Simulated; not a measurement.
**ZrSiH3+ (singlet): one geometry, many settings at a displaced geometry (v1)**

Aim: run ZrSiH3+ (singlet) at one geometry under a spread of methods and options, and see what each costs and gives.

Program: an electronic-structure code, Gaussian basis. Level of theory: the settings change from run to run. These are calculated values, not measurements.

17 further runs of the same task are left out: 7 that didn't finish, 10 set aside as unsound or not needed. Runs told in other sessions of the task aren't counted.

**1. What is computed**

The geometry is a PBE0/def2-TZVP stationary point (not a proven minimum) with its atoms shifted at random (size 0.040 Å). No spin-orbit coupling is included. Elements past krypton take def2 core potentials.

5 atoms, charge 1, spin multiplicity 1.

Atoms are counted from 1 here; the program's logs count them from 0.

Bond lengths: Zr1–Si2 2.320 Å, Zr1–H3 1.966 Å, Zr1–H4 1.993 Å, Si2–H3 1.563 Å, Si2–H4 1.668 Å, Si2–H5 1.578 Å. Angles: Si2–Zr1–H3 41.7°, Si2–Zr1–H4 44.7°, H3–Zr1–H4 69.2°, Zr1–Si2–H3 56.9°, Zr1–Si2–H4 57.2°, Zr1–Si2–H5 153.4°, H3–Si2–H4 88.1°, H3–Si2–H5 107.2°, H4–Si2–H5 104.9°, Zr1–H3–Si2 81.4°, Zr1–H4–Si2 78.1°.

**2. MP2 on RHF/def2-SVP**

in.yaml

```yaml
crystal:
  periodic: [false, false, false]
  atoms:
    - {symbol: Zr, position_ang: [-0.007790, 0.003541, 0.587404]}
    - {symbol: Si, position_ang: [0.095368, -0.012602, -1.730496]}
    - {symbol: H, position_ang: [-0.651072, -1.106858, -0.901490]}
    - {symbol: H, position_ang: [-0.753848, 1.137460, -0.871687]}
    - {symbol: H, position_ang: [-0.547442, 0.000073, -3.171037]}
basis:
  gaussian: {orbitals: def2-SVP}
total_charge: 1
magnetization: {spin_polarized: false}
correlation: {method: mp2, electrons: valence}
```

Started as:

```console
$ dft run in.yaml --threads 1 --pin off --events-out ev --progress --plain --max-ram 2393MiB
```

Standard output:

```text
Functional definition: HF
  name "HF"
  cite "Fock, Z. Phys. 61, 126 (1930) doi:10.1007/BF01340294"
  parent pbe
  exchange = exact_x
  correlation = 0
654 factors; integrals over basis functions are off by at most 1.0e-3 eV
mean field evaluation 1: about -9159.9016 eV, gradient 2.8e1 eV
mean field evaluation 2: about -9159.9062 eV, gradient 2.8e1 eV
mean field evaluation 4: about -9163.0596 eV, gradient 3.3e0 eV
mean field evaluation 8: about -9163.4069 eV, gradient 2.4e-1 eV
mean field evaluation 16: about -9148.4099 eV, gradient 1.8e1 eV
mean field evaluation 32: about -9163.4093 eV, gradient 1.1e-1 eV
mean field -9163.40814977 eV, -336.7490383230 hartree, gradient 1.7e-6 eV, S^2 0.000000; 2 other end points of the search recorded, 0 dependent functions left out; unrestricted orbitals would lower it
5 core orbitals not correlated: weight in the atoms' cores, before any rotation towards them, 1.000 or more for the frozen orbitals, at most 0.000 for the correlated occupied ones
reference -9163.40814977 eV, -336.7490383230 hartree; 9, 9 occupied and 50, 50 virtual orbitals, 654 factors
second order -8.40980594 eV of doubles, -0.00000000 eV of singles
Total energy: -9171.81795571 eV, -337.0580929908 hartree
```

Run time: 1 s. Hardware: 1 thread of AMD EPYC 7B13, shared host.

**3. BCCD(T) on RHF/def2-SVP**

in.yaml, as its differences from that of step 2:

```diff
@@ -12,2 +12,3 @@
 magnetization: {spin_polarized: false}
-correlation: {method: mp2, electrons: valence}
+correlation: {method: bccd_t, electrons: outside_noble_gas}
+output: {forces: true}
```

Launched as before.

Standard output, cut to the lines that bear on the results:

```text
Functional definition: HF
  name "HF"
  cite "Fock, Z. Phys. 61, 126 (1930) doi:10.1007/BF01340294"
  parent pbe
[...]
654 factors; integrals over basis functions are off by at most 1.0e-3 eV
[...]
mean field -9163.40814977 eV, -336.7490383230 hartree, gradient 1.7e-6 eV, S^2 0.000000; 2 other end points of the search recorded, 0 dependent functions left out; unrestricted orbitals would lower it
9 core orbitals not correlated: weight in the atoms' cores, before any rotation towards them, 0.996 or more for the frozen orbitals, at most 0.003 for the correlated occupied ones
reference -9163.40814977 eV, -336.7490383230 hartree; 5, 5 occupied and 50, 50 virtual orbitals, 654 factors
second order -4.65303750 eV of doubles, -0.00000000 eV of singles
cycle   1  -5.26530189 eV  change   -6.1e-1 eV  update   9.9e-2
[...]
cycle  24  -5.66602761 eV  change   -1.2e-6 eV  update   8.0e-7
perturbative correction -0.33292857 eV, -0.0122348991 hartree
[...]
Total energy: -9169.40710595 eV, -336.9694958962 hartree
Atom 0 at    -0.007790     0.003541     0.587404 Å, force     0.067001     0.129526     1.098992 eV/Å
Atom 1 at     0.095368    -0.012602    -1.730496 Å, force    -0.421114     0.704879    -2.578583 eV/Å
Atom 2 at    -0.651072    -1.106858    -0.901490 Å, force    -0.442055    -0.441422     0.197462 eV/Å
Atom 3 at    -0.753848     1.137460    -0.871687 Å, force     0.126801    -0.340927    -0.089186 eV/Å
Atom 4 at    -0.547442     0.000073    -3.171037 Å, force     0.669368    -0.052055     1.371315 eV/Å
Dipole moment:     0.035708    -0.020512     0.629963 e Å
```

Wall time 7 s (1 thread of AMD EPYC 7B13, shared host).

From the report: correlation -5.9990 eV; largest double amplitude 0.17.

**4. CCSD(T) on RHF/def2-SVP**

in.yaml, as its differences from that of step 3:

```diff
@@ -12,3 +12,3 @@
 magnetization: {spin_polarized: false}
-correlation: {method: bccd_t, electrons: outside_noble_gas}
-output: {forces: true}
+correlation: {method: ccsd_t, electrons: outside_noble_gas}
+scf: {lower_state_search: off}
```

Same command.

Standard output, cut to the lines that bear on the results:

```text
Functional definition: HF
  name "HF"
  cite "Fock, Z. Phys. 61, 126 (1930) doi:10.1007/BF01340294"
  parent pbe
[...]
654 factors; integrals over basis functions are off by at most 1.0e-3 eV
[...]
mean field -9163.40814977 eV, -336.7490383230 hartree, gradient 1.7e-6 eV, S^2 0.000000; 0 other end points of the search recorded, 0 dependent functions left out
9 core orbitals not correlated: weight in the atoms' cores, before any rotation towards them, 0.996 or more for the frozen orbitals, at most 0.003 for the correlated occupied ones
reference -9163.40814977 eV, -336.7490383230 hartree; 5, 5 occupied and 50, 50 virtual orbitals, 654 factors
second order -4.65303750 eV of doubles, -0.00000000 eV of singles
cycle   1  -5.23386796 eV  change   -5.8e-1 eV  update   9.9e-2
[...]
cycle  22  -5.69997737 eV  change    1.5e-6 eV  update   4.3e-6
perturbative correction -0.30025978 eV, -0.0110343434 hartree
Total energy: -9169.40838693 eV, -336.9695429713 hartree
Checks for a lower state left out: stability, starts, cluster_reference, orbital_swaps, neighbouring_geometries, increment
```

Wall time 1.3 s (1 thread of AMD EPYC 7B13, shared host).

From the report: correlation -6.0002 eV; T1 0.040; largest double amplitude 0.19.

**5. BCCD on RHF/def2-mTZVP**

in.yaml, as its differences from that of step 4:

```diff
@@ -9,6 +9,7 @@
 basis:
-  gaussian: {orbitals: def2-SVP}
+  gaussian: {orbitals: def2-mTZVP}
 total_charge: 1
 magnetization: {spin_polarized: false}
-correlation: {method: ccsd_t, electrons: outside_noble_gas}
+correlation: {method: bccd, electrons: valence, diis_vectors: 12}
 scf: {lower_state_search: off}
+output: {forces: true}
```

Launched as before.

Standard output, cut to the lines that bear on the results:

```text
Functional definition: HF
  name "HF"
  cite "Fock, Z. Phys. 61, 126 (1930) doi:10.1007/BF01340294"
  parent pbe
[...]
681 factors; integrals over basis functions are off by at most 6.1e-4 eV
[...]
mean field -9165.94110201 eV, -336.8421226008 hartree, gradient 2.7e-6 eV, S^2 0.000000; 0 other end points of the search recorded, 0 dependent functions left out; unrestricted orbitals would lower it
5 core orbitals not correlated: weight in the atoms' cores, before any rotation towards them, 1.000 or more for the frozen orbitals, at most 0.000 for the correlated occupied ones
reference -9165.94110201 eV, -336.8421226008 hartree; 9, 9 occupied and 50, 50 virtual orbitals, 681 factors
second order -7.58658935 eV of doubles, -0.00000000 eV of singles
cycle   1  -8.13053455 eV  change   -5.4e-1 eV  update   1.1e-1
[...]
cycle  22  -8.61484339 eV  change    2.0e-7 eV  update   7.6e-7
[...]
Total energy: -9174.55594540 eV, -337.1587122559 hartree
Atom 0 at    -0.007790     0.003541     0.587404 Å, force     0.239126     0.120919     1.343416 eV/Å
Atom 1 at     0.095368    -0.012602    -1.730496 Å, force    -0.339075     0.683760    -2.443113 eV/Å
Atom 2 at    -0.651072    -1.106858    -0.901490 Å, force    -0.539760    -0.515734     0.054539 eV/Å
Atom 3 at    -0.753848     1.137460    -0.871687 Å, force     0.004223    -0.238266    -0.223444 eV/Å
Atom 4 at    -0.547442     0.000073    -3.171037 Å, force     0.635485    -0.050679     1.268603 eV/Å
Dipole moment:     0.022262    -0.017875     0.552923 e Å
Checks for a lower state left out: starts, cluster_reference, orbital_swaps, neighbouring_geometries, increment
```

It took 7 s on 1 thread of AMD EPYC 7B13, shared host; peak memory 0.26 GiB.

From the report: correlation -8.6148 eV; largest double amplitude 0.16.

**6. HF/def2-mTZVP**

in.yaml, as its differences from that of step 5:

```diff
@@ -12,4 +12,4 @@
 magnetization: {spin_polarized: false}
-correlation: {method: bccd, electrons: valence, diis_vectors: 12}
-scf: {lower_state_search: off}
-output: {forces: true}
+hamiltonian: {xc: hf}
+accuracy: high
+output: {forces: true, orbitals: {seedname: orbitals}}
```

Launched as before.

Standard output, cut to the lines that bear on the results:

```text
Functional definition: HF
  name "HF"
  cite "Fock, Z. Phys. 61, 126 (1930) doi:10.1007/BF01340294"
  parent pbe
[...]
1359 factors; integrals over basis functions are off by at most 3.7e-9 eV
[...]
mean field -9165.94117112 eV, -336.8421251405 hartree, gradient 9.7e-8 eV, S^2 0.000000; 1 other end points of the search recorded, 0 dependent functions left out
[...]
reference -9165.94117112 eV, -336.8421251405 hartree; 14, 14 occupied and 50, 50 virtual orbitals, 1359 factors
Total energy: -9165.94117112 eV, -336.8421251405 hartree
Atom 0 at    -0.007790     0.003541     0.587404 Å, force     0.310737     0.150317     1.092940 eV/Å
Atom 1 at     0.095368    -0.012602    -1.730496 Å, force    -0.577468     0.680754    -2.435529 eV/Å
Atom 2 at    -0.651072    -1.106858    -0.901490 Å, force    -0.549943    -0.598650    -0.058242 eV/Å
Atom 3 at    -0.753848     1.137460    -0.871687 Å, force     0.000919    -0.181385    -0.289480 eV/Å
Atom 4 at    -0.547442     0.000073    -3.171037 Å, force     0.815755    -0.051036     1.690311 eV/Å
Dipole moment:    -0.002803    -0.029812     0.792053 e Å
```

Wall time 2.4 s (1 thread of AMD EPYC 7B13, shared host).

**7. CCSD on RHF/def2-SVP**

in.yaml, as its differences from that of step 6:

```diff
@@ -9,7 +9,6 @@
 basis:
-  gaussian: {orbitals: def2-mTZVP}
+  gaussian: {orbitals: def2-SVP}
 total_charge: 1
 magnetization: {spin_polarized: false}
-hamiltonian: {xc: hf}
+correlation: {method: ccsd, electrons: valence}
 accuracy: high
-output: {forces: true, orbitals: {seedname: orbitals}}
```

The command is unchanged.

Standard output, cut to the lines that bear on the results:

```text
Functional definition: HF
  name "HF"
  cite "Fock, Z. Phys. 61, 126 (1930) doi:10.1007/BF01340294"
  parent pbe
[...]
1382 factors; integrals over basis functions are off by at most 4.0e-9 eV
[...]
mean field -9163.40817259 eV, -336.7490391615 hartree, gradient 1.6e-8 eV, S^2 0.000000; 2 other end points of the search recorded, 0 dependent functions left out; unrestricted orbitals would lower it
5 core orbitals not correlated: weight in the atoms' cores, before any rotation towards them, 1.000 or more for the frozen orbitals, at most 0.000 for the correlated occupied ones
reference -9163.40817259 eV, -336.7490391615 hartree; 9, 9 occupied and 50, 50 virtual orbitals, 1382 factors
second order -8.40982656 eV of doubles, -0.00000000 eV of singles
cycle   1  -8.86240692 eV  change   -4.5e-1 eV  update   1.1e-1
[...]
cycle  46  -9.37915251 eV  change   -1.3e-9 eV  update   2.0e-9
Total energy: -9172.78732510 eV, -337.0937166589 hartree
```

It took 10 s on 1 thread of AMD EPYC 7B13, shared host; peak memory 0.28 GiB.

From the report: correlation -9.3792 eV; T1 0.041; largest double amplitude 0.14.

**8. The runs in one table**

```csv
level,correlated,functions,energy (eV),time
MP2 on RHF/def2-SVP,valence,64,-9171.8180,1 s
BCCD(T) on RHF/def2-SVP,outside noble gas,64,-9169.4071,7 s
CCSD(T) on RHF/def2-SVP,outside noble gas,64,-9169.4084,1.3 s
BCCD on RHF/def2-mTZVP,valence,64,-9174.5559,7 s
HF/def2-mTZVP,,64,-9165.9412,2.4 s
CCSD on RHF/def2-SVP,valence,64,-9172.7873,10 s
```

**9. Outcome**

| quantity | value |
| --- | --- |
| runs | 6 |
| quickest | MP2 on RHF/def2-SVP, 1 s |
| slowest | CCSD on RHF/def2-SVP, 10 s |

What this shows: Total energies in different bases, with other cores or another treatment of relativity can't be set against each other. CCSD on RHF/def2-SVP took 10 times as long as MP2 on RHF/def2-SVP; the jobs differ in more than the method.
